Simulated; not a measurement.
# NbB2 (P6/mmm): exact exchange against the cheap answer, part 4 of 4

How far do hybrid functionals move NbB2 (P6/mmm) from its cheap description, and at what price?

DFT at several levels, plane waves, PAW.

## (5) HSE06 form (screening 0.6 Å⁻¹)

Contents of input.yaml:

```yaml
crystal:
  lattice:
    - [3.0742534971, 0.0, 0.0]
    - [-1.5371267486, 2.6623816262, 0.0]
    - [0.0, 0.0, 3.346493432]
  atoms:
    - { symbol: Nb, position: [0.0, 0.0, 0.0] }
    - { symbol: B, position: [0.3333333333, 0.6666666667, 0.5] }
    - { symbol: B, position: [0.6666666667, 0.3333333333, 0.5] }
basis:
  ecutwfc: 420
  ecutrho_ratio: 4
kpoints:
  mp_grid: { grid: [6, 6, 6] }
hamiltonian:
  xc: { preset: hse06, exx: { coeff: 0.25, omega: 0.6 } }
scf:
  occupations: { method: gaussian, width: 0.05 }
  n_extra_bands: 10
output:
  forces: true
  stress: true
  eigenvalues: true
  populations: true
  dos: { projected: true, de: 0.02 }
```

Run with:

```sh
$ dft run input.yaml --threads 4 --pin off --max-ram 8192MiB --backend cpu --events-out ev --progress --plain --runs-dir out
```

The log of the run:

```text
Warning: output.stress: scf.convergence.dr2_threshold = 1e-7 eV (the SCF's general default) is looser than the 3e-10 eV advised for a printed stress (1e-10 eV for each atom of the cell: 3). What an SCF threshold leaves in a stress goes as its square root, and in the free energy as the threshold itself, and one threshold admits the most on a small cell: of the crystals measured, under no hybrid functional and no lock of the moments, on runs that ended without the residual-converged pass, on stresses that held no estimate of that error, the worst erred by over 100 MPa in a component at 1e-7 eV an atom and by under 5 at 1e-10. Set scf.convergence.dr2_threshold to 3e-10 eV or tighter. The threshold is an SCF's pass mark: one that does not reach it within its budget of iterations ends unconverged, or closes short of it on a stop that the run arms, and scf.convergence.dr2_threshold's page says what that costs each kind of run
Warning: output.stress: scf.exx.energy_threshold = 1e-6 eV is looser than the 3e-8 eV advised for a stress under a hybrid functional (1e-8 eV for each atom of the cell: 3). Every SCF of the exchange loop can meet its threshold on dr2 while the loop round them stops early: no threshold on dr2 bounds what that leaves in the stress. Set scf.exx.energy_threshold to 3e-8 eV or tighter. The threshold is the loop's pass mark: a loop that does not reach it within its budget of cycles ends unconverged, and scf.exx.energy_threshold's page has the law
Warning: RAYON_NUM_THREADS=4 ignored (pool sized by the plan → 4); use --threads N
scf.n_extra_bands = 10 over 10 filled bands (N_el = 19.0): the run solves 20 bands
Engine: dft, x86_64-unknown-linux-gnu
Pseudopotentials: kind: paw
Pseudopotential: Nb, paw, valence charge 13, recommended cutoff 420 eV (normal), Nb.paw
Pseudopotential: B, paw, valence charge 3, recommended cutoff 420 eV (normal), B.paw
Functional definition: unnamed
  parameter a_1 = 0.25
  parameter omega_1 = 0.6/angstrom
  exchange = pbe_x + (-a_1)*pbe_x_sr(omega_1) + a_1*exact_x_sr(omega_1)
  correlation = pbe_c
Crystal: 3 atoms, lattice volume = 27.390 Å³
Basis set: ecut = 420 eV, 551 PW (Γ), exchange–correlation on 48×48×48 points (8 copies of the dense FFT grid, shifted against one another)
Bands: 20, of which v1, the nominal top of the filled ones, is band 10 counted from 1 (9 counted from 0)
Symmetry: 24 space group operations
Space group: P6/mmm (ITA 191), of the structure as read, at distance tolerance 3.0e-5 Å
k-points: 28 of 216
Non-local potential: Nb, projectors of the file, l = 0: 3, l = 1: 2, l = 2: 2, l = 3: 1
Non-local potential: B, projectors of the file, l = 0: 2, l = 1: 2, l = 2: 1
PAW form: soft (Blöchl's): semilocal exchange-correlation on the pseudo side does not see the compensation charge
PAW frozen core: Nb, regenerated for the run's functional, and the local potential with it (the file was generated under x = pbe(κ = 0.804, μ = 0.2195149727645171), c = pbe(β = 0.06672455060314922))
PAW frozen core: B, regenerated for the run's functional, and the local potential with it (the file was generated under x = pbe(κ = 0.804, μ = 0.2195149727645171), c = pbe(β = 0.06672455060314922))
PAW one-centre angular grid: Nb, 590 points (default); XC on 64 Gauss nodes
PAW one-centre angular grid: B, 110 points (default); XC on 64 Gauss nodes
Initial density: superposition of atomic densities (neutral atoms: chi_scale 0, normalization atom), corrected by the library's trained network
Initial wavefunctions: pseudopotential atomic-orbital guess
Functional: x = pbe(κ = 0.804, μ = 0.2195149727645171), c = pbe(β = 0.06672455060314922), warm-up for x = pbe(κ = 0.804, μ = 0.2195149727645171) + 0.25 (exact − pbe) at short range (hse, ω = 0.6 Å⁻¹), c = pbe(β = 0.06672455060314922)
SCF iter   1: F=—  HF=-4866.277737 eV  |F-HF|=—  |Δ(HF+E_count)|=         —  Δρ=3.65e-3  dr2=1.74e-3  ethr=1.77e-3  ⟨swp⟩=7.7  Hψ=2471  notcnv=0
preconditioner: auto → none  [metal: Δε(μ)=0.058 eV  Ē_g=14.303 eV  σ=0.050 eV  W_gap=0.47  n_scr=8 (ndim 8)  ℏωp=23.5 eV  f_vac=0.000  D(μ)=1.62/eV (n_scr^D=20)  sad-step TF]
SCF iter   2: F=—  HF=-4866.277587 eV  |F-HF|=—  |Δ(HF+E_count)|=   1.50e-4  Δρ=2.06e-3  dr2=6.40e-4  ethr=9.15e-6  ⟨swp⟩=3.2  Hψ=969  notcnv=0  defer=9
iter 3 solved again at ethr=2.60e-8 eV; its pass at ethr=3.37e-6 eV (dr2=4.93e-6 eV) is discarded
SCF iter   3: F=—  HF=-4866.277479 eV  |F-HF|=—  |Δ(HF+E_count)|=   1.07e-4  Δρ=1.63e-4  dr2=4.86e-6  ethr=2.60e-8  ⟨swp⟩=3.0  Hψ=1890  notcnv=0  defer=1
SCF iter   4: F=—  HF=-4866.277479 eV  |F-HF|=—  |Δ(HF+E_count)|=   2.97e-7  Δρ=3.96e-5  dr2=4.41e-7  ethr=2.56e-8  ⟨swp⟩=2.0  Hψ=830  notcnv=0
SCF iter   5: F=—  HF=-4866.277479 eV  |F-HF|=—  |Δ(HF+E_count)|=   1.32e-7  Δρ=5.84e-6  dr2=2.92e-9  ethr=2.32e-9  ⟨swp⟩=2.8  Hψ=871  notcnv=0
SCF iter   6: F=-4866.277479 eV  HF=-4866.277479 eV  |F-HF|=1.36e-10  |Δ(HF+E_count)|=   1.86e-9  Δρ=1.44e-6  dr2=2.30e-10  ethr=1.54e-11  ⟨swp⟩=3.0  Hψ=1063  notcnv=0
SCF 1 converged in 6 iterations: F = -4866.277479 eV  dr2 = 2.30e-10
Initial density: handed on by an earlier stage of this run
Initial wavefunctions: those handed on with the density
Functional: x = pbe(κ = 0.804, μ = 0.2195149727645171) + 0.25 (exact − pbe) at short range (hse, ω = 0.6 Å⁻¹), c = pbe(β = 0.06672455060314922)
Exchange kernel: α = 0.2500, screened, ω = 0.6000 Å⁻¹, Wigner–Seitz truncation, v(0) = 125.6606 eV·Å³, q-mesh 6×6×6, nearest image of the exchange supercell L = 18.45 Å, pair-density grid 12×12×15, without the augmentation charges, whose exchange is taken in its separable form by FFT convolution over the k-point mesh (sized by the pseudopotential files, 18×18×24 at the most), smooth part of the exact exchange by density-matrix convolution
Frozen-core exchange: fock
iter 1 solved again at ethr=8.32e-5 eV; its pass at ethr=1.00e-1 eV (dr2=1.58e-2 eV) is discarded
SCF iter   1: F=—  HF=-4868.723511 eV  |F-HF|=—  |Δ(HF+E_count)|=         —  Δρ=7.00e-3  dr2=1.77e-2  ethr=8.32e-5  ⟨swp⟩=3.8  Hψ=2405  notcnv=0
preconditioner: auto → none  [insulator: Δε(μ)=0.095 eV  Ē_g=15.135 eV  σ=0.050 eV  W_gap=0.57  n_scr=8 (ndim 8)  ℏωp=23.5 eV  f_vac=0.000  D(μ)=1.29/eV (n_scr^D=8)]
SCF iter   2: F=—  HF=-4868.718386 eV  |F-HF|=—  |Δ(HF+E_count)|=   5.12e-3  Δρ=3.11e-3  dr2=5.79e-3  ethr=8.32e-5  ⟨swp⟩=2.9  Hψ=1183  notcnv=0
SCF iter   3: F=—  HF=-4868.717217 eV  |F-HF|=—  |Δ(HF+E_count)|=   1.17e-3  Δρ=1.19e-3  dr2=3.87e-4  ethr=2.20e-5  ⟨swp⟩=2.2  Hψ=874  notcnv=0
SCF iter   4: F=—  HF=-4868.718183 eV  |F-HF|=—  |Δ(HF+E_count)|=   9.66e-4  Δρ=6.66e-4  dr2=1.12e-4  ethr=1.71e-6  ⟨swp⟩=3.1  Hψ=945  notcnv=0
SCF iter   5: F=—  HF=-4868.718141 eV  |F-HF|=—  |Δ(HF+E_count)|=   4.14e-5  Δρ=2.08e-4  dr2=7.52e-6  ethr=5.83e-7  ⟨swp⟩=2.4  Hψ=846  notcnv=0
SCF iter   6: F=-4868.718139 eV  HF=-4868.718139 eV  |F-HF|=6.52e-8  |Δ(HF+E_count)|=   2.40e-6  Δρ=2.23e-5  dr2=3.68e-7  ethr=3.23e-8  ⟨swp⟩=2.4  Hψ=1096  notcnv=0
SCF 2 stopped early in 6 iterations: F = -4868.718139 eV  dr2 = 3.68e-7
hybrid outer 1: dexx = +1.118e-3 eV, tail = 2.26e-6 eV
Exchange kernel: α = 0.2500, screened, ω = 0.6000 Å⁻¹, Wigner–Seitz truncation, v(0) = 125.6606 eV·Å³, q-mesh 6×6×6, nearest image of the exchange supercell L = 18.45 Å, pair-density grid 12×12×15, without the augmentation charges, whose exchange is taken in its separable form by FFT convolution over the k-point mesh (sized by the pseudopotential files, 18×18×24 at the most), smooth part of the exact exchange by density-matrix convolution
Frozen-core exchange: fock
SCF iter   1: F=—  HF=-4868.718134 eV  |F-HF|=—  |Δ(HF+E_count)|=         —  Δρ=3.41e-5  dr2=4.46e-7  ethr=5.95e-8  ⟨swp⟩=5.0  Hψ=1575  notcnv=0
preconditioner: auto → none  [insulator: Δε(μ)=0.079 eV  Ē_g=15.113 eV  σ=0.050 eV  W_gap=0.55  n_scr=8 (ndim 8)  ℏωp=23.5 eV  f_vac=0.000  D(μ)=1.38/eV (n_scr^D=20)]
SCF iter   2: F=-4868.718134 eV  HF=-4868.718134 eV  |F-HF|=3.50e-10  |Δ(HF+E_count)|=   1.12e-7  Δρ=9.56e-6  dr2=4.78e-9  ethr=2.31e-9  ⟨swp⟩=2.6  Hψ=848  notcnv=0
SCF 3 converged in 2 iterations: F = -4868.718134 eV  dr2 = 4.78e-9
  Residual-converged pass: ⟨swp⟩=3.2  Hψ=1097  notcnv=0  max |occ|·‖R‖ = 2.4e-6 eV (tolerance 2.4e-6 eV)  dr2=4.94e-9  dr2_onsite=7.31e-10  max |Δocc| = 1.7e-10
hybrid outer 2: dexx = +2.252e-8 eV, tail = 1.13e-8 eV, Δε = 4.38e-4 eV (about 3.30e-5 eV left of the loop's levels)
hybrid SCF converged: 2 outer / 8 inner (+6 warm-up), last move |dexx| = 2.25e-8 eV, tail = 1.13e-8 eV
Stability not checked: this state was not tested for a lower state beside it, because the functional holds exact exchange (a hybrid, or Hartree-Fock), whose exchange loop this test does not read (fock_operator; see scf.lower_state_search)
Free energy (F): -4868.718134 eV
Frozen-core exchange: fock
Harris-Foulkes:  -4868.718134 eV  (|F-HF|=3.50e-10)
Internal energy: -4868.716405 eV  (E = F + TS)
E sigma→0 (E₀):  -4868.717270 eV
Entropy (-TS):   -0.001729 eV (-0.576 meV/atom)
Fermi energy:    18.656954 eV
--- Per-component energies (eV) ---
  E_band       = -36.144215
  E_kinetic    = 497.749901
  E_local      = -697.475477  (includes V_loc(G=0)·N_el)
  E_nonlocal   = 139.190064
  E_hartree    = 224.435760
  E_xc         = -208.042984
  E_vxc        = -246.685805  (∫ρ·V_xc dr)
  E_exx        = -35.307569  (= α·E_x^exact, valence–valence)
  E_paw        = -3231.908290  (= ΣΔE_a)
  E_vpaw       = -107.179249  (= ΣTr[D̂ρ^β])
  E_aug_tail   = 0.000007  (compensation charges beyond the density's cutoff)
  E_ewald      = -1556.919514
  E_core_change = -0.438306  (= ΣΔE_core)
  E_smearing   = -0.001729  (= −TS)
  E_closure    = 0.000003  (closes the sum)
  Σ components = -4868.718134   (vs F -4868.718134, Δ=0.00e0)
--- Forces (eV/Å), atoms counted from 1 ---
  atom   1  Nb    -0.00000000     0.00000000    -0.00000000
  atom   2  B     -0.00000000     0.00000000    -0.00000000
  atom   3  B      0.00000000    -0.00000000     0.00000000
  max |Σ_I F_I| component: 7.40e-17 eV/Å
--- Stress (GPa, compression-positive) ---
        2.737358       0.000000      -0.000000
        0.000000       2.737358      -0.000000
       -0.000000      -0.000000       1.222197
  P = ⅓ Tr σ = 2.2323 GPa (22.323 kbar)
--- Band table (eV; the first three rows and the last of 28) ---
  k-point 0: bands = ["-40.1194", "-15.0182", "-14.5168", "-14.5168", "3.2700", "14.1617", "14.2219", "14.2219", "15.1315", "20.1849", "20.1849", "21.9641", "21.9641", "23.3741", "23.3741", "23.5210", "26.9984", "28.0655", "34.6302", "34.6302"]
  k-point 1: bands = ["-40.1134", "-15.1162", "-14.5096", "-14.5096", "3.7265", "12.6199", "14.5459", "14.5459", "16.4825", "18.9286", "18.9286", "21.0290", "21.0290", "23.4948", "25.3272", "25.3272", "26.9247", "29.2222", "35.8140", "36.0342"]
  k-point 2: bands = ["-40.1015", "-15.3066", "-14.4952", "-14.4952", "4.8535", "10.6288", "15.4900", "15.4900", "17.5840", "17.5840", "18.2174", "19.0981", "19.0981", "23.4417", "26.7891", "28.5045", "28.5045", "31.3280", "32.3740", "39.1561"]
  k-point 27: bands = ["-39.9712", "-15.1546", "-15.0716", "-15.0716", "7.7903", "7.7903", "12.0254", "14.1391", "14.1391", "21.0919", "23.6473", "23.6473", "24.1346", "24.1346", "24.7407", "28.4762", "28.4762", "29.9889", "35.1649", "35.1649"]
--- Löwdin populations: 3 sites ---
  site symbol       q [e]
     0     Nb     12.3627
     1      B      3.2974
     2      B      3.2974
  spilling = 0.002240 (of n_electrons = 19.000000)
```

Run time: 17 s. Hardware: 4 threads of AMD EPYC 7R43 (Zen 3), shared host; peak memory 1 GiB.

In short: volume 9.130 Å³/atom, pressure 2.23 GPa, metallic.

The density of states, summed over windows 1 eV wide (Fermi level at zero):

| from | to | total | Nb 4d | B 2p |
| --- | --- | --- | --- | --- |
| -7 | -6 | 1.16 | 0.28 | 0.77 |
| -6 | -5 | 1.45 | 0.50 | 0.85 |
| -5 | -4 | 1.86 | 0.73 | 1.05 |
| -4 | -3 | 1.14 | 0.69 | 0.41 |
| -3 | -2 | 0.45 | 0.33 | 0.11 |
| -2 | -1 | 0.14 | 0.10 | 0.03 |
| -1 | 0 | 0.65 | 0.51 | 0.13 |
| 0 | 1 | 1.19 | 0.86 | 0.27 |
| 1 | 2 | 1.45 | 1.09 | 0.29 |
| 2 | 3 | 1.52 | 1.11 | 0.31 |
| 3 | 4 | 1.69 | 1.12 | 0.35 |
| 4 | 5 | 0.82 | 0.40 | 0.27 |
| 5 | 6 | 1.01 | 0.34 | 0.40 |

Below -7 eV the file holds 1.8 more states, down to its end at -10 eV.

## (6) All levels side by side

What follows sums up all 4 parts.

| level | exact exchange | gap on the mesh (eV) | change of gap (eV) | pressure (GPa) | wall time | CPU time |
| --- | --- | --- | --- | --- | --- | --- |
| PBE | 0.00 | metal | 0 | 5.5 | 2.7 s | 4 s |
| r²SCAN50 | 0.50 | metal | 0 | -5.5 | 30 s | 99 s |
| r²SCAN0 form (fraction 0.15) | 0.15 | metal | 0 | 0.9 | 24 s | 83 s |
| HSE06 form (screening 0.6 Å⁻¹) | 0.25 | metal | 0 | 2.2 | 17 s | 55 s |

Changes count from PBE. Times are on 4 threads of AMD EPYC 7R43 (Zen 3), shared host; the hybrid runs also made densities of states.

Every hybrid shown leaves the cell metallic on this mesh. The median run with exact exchange took 21 times the CPU time of the cheap one. The cutoffs differ: 500 eV for r²SCAN50, 500 eV for r²SCAN0 form (fraction 0.15), 420 eV otherwise. Gaps are over this coarse mesh alone, and total energies of different levels can't be compared. The program warned that the SCF threshold is loose for the stress of this hybrid run. For a metal under a hybrid functional this mesh is coarse.
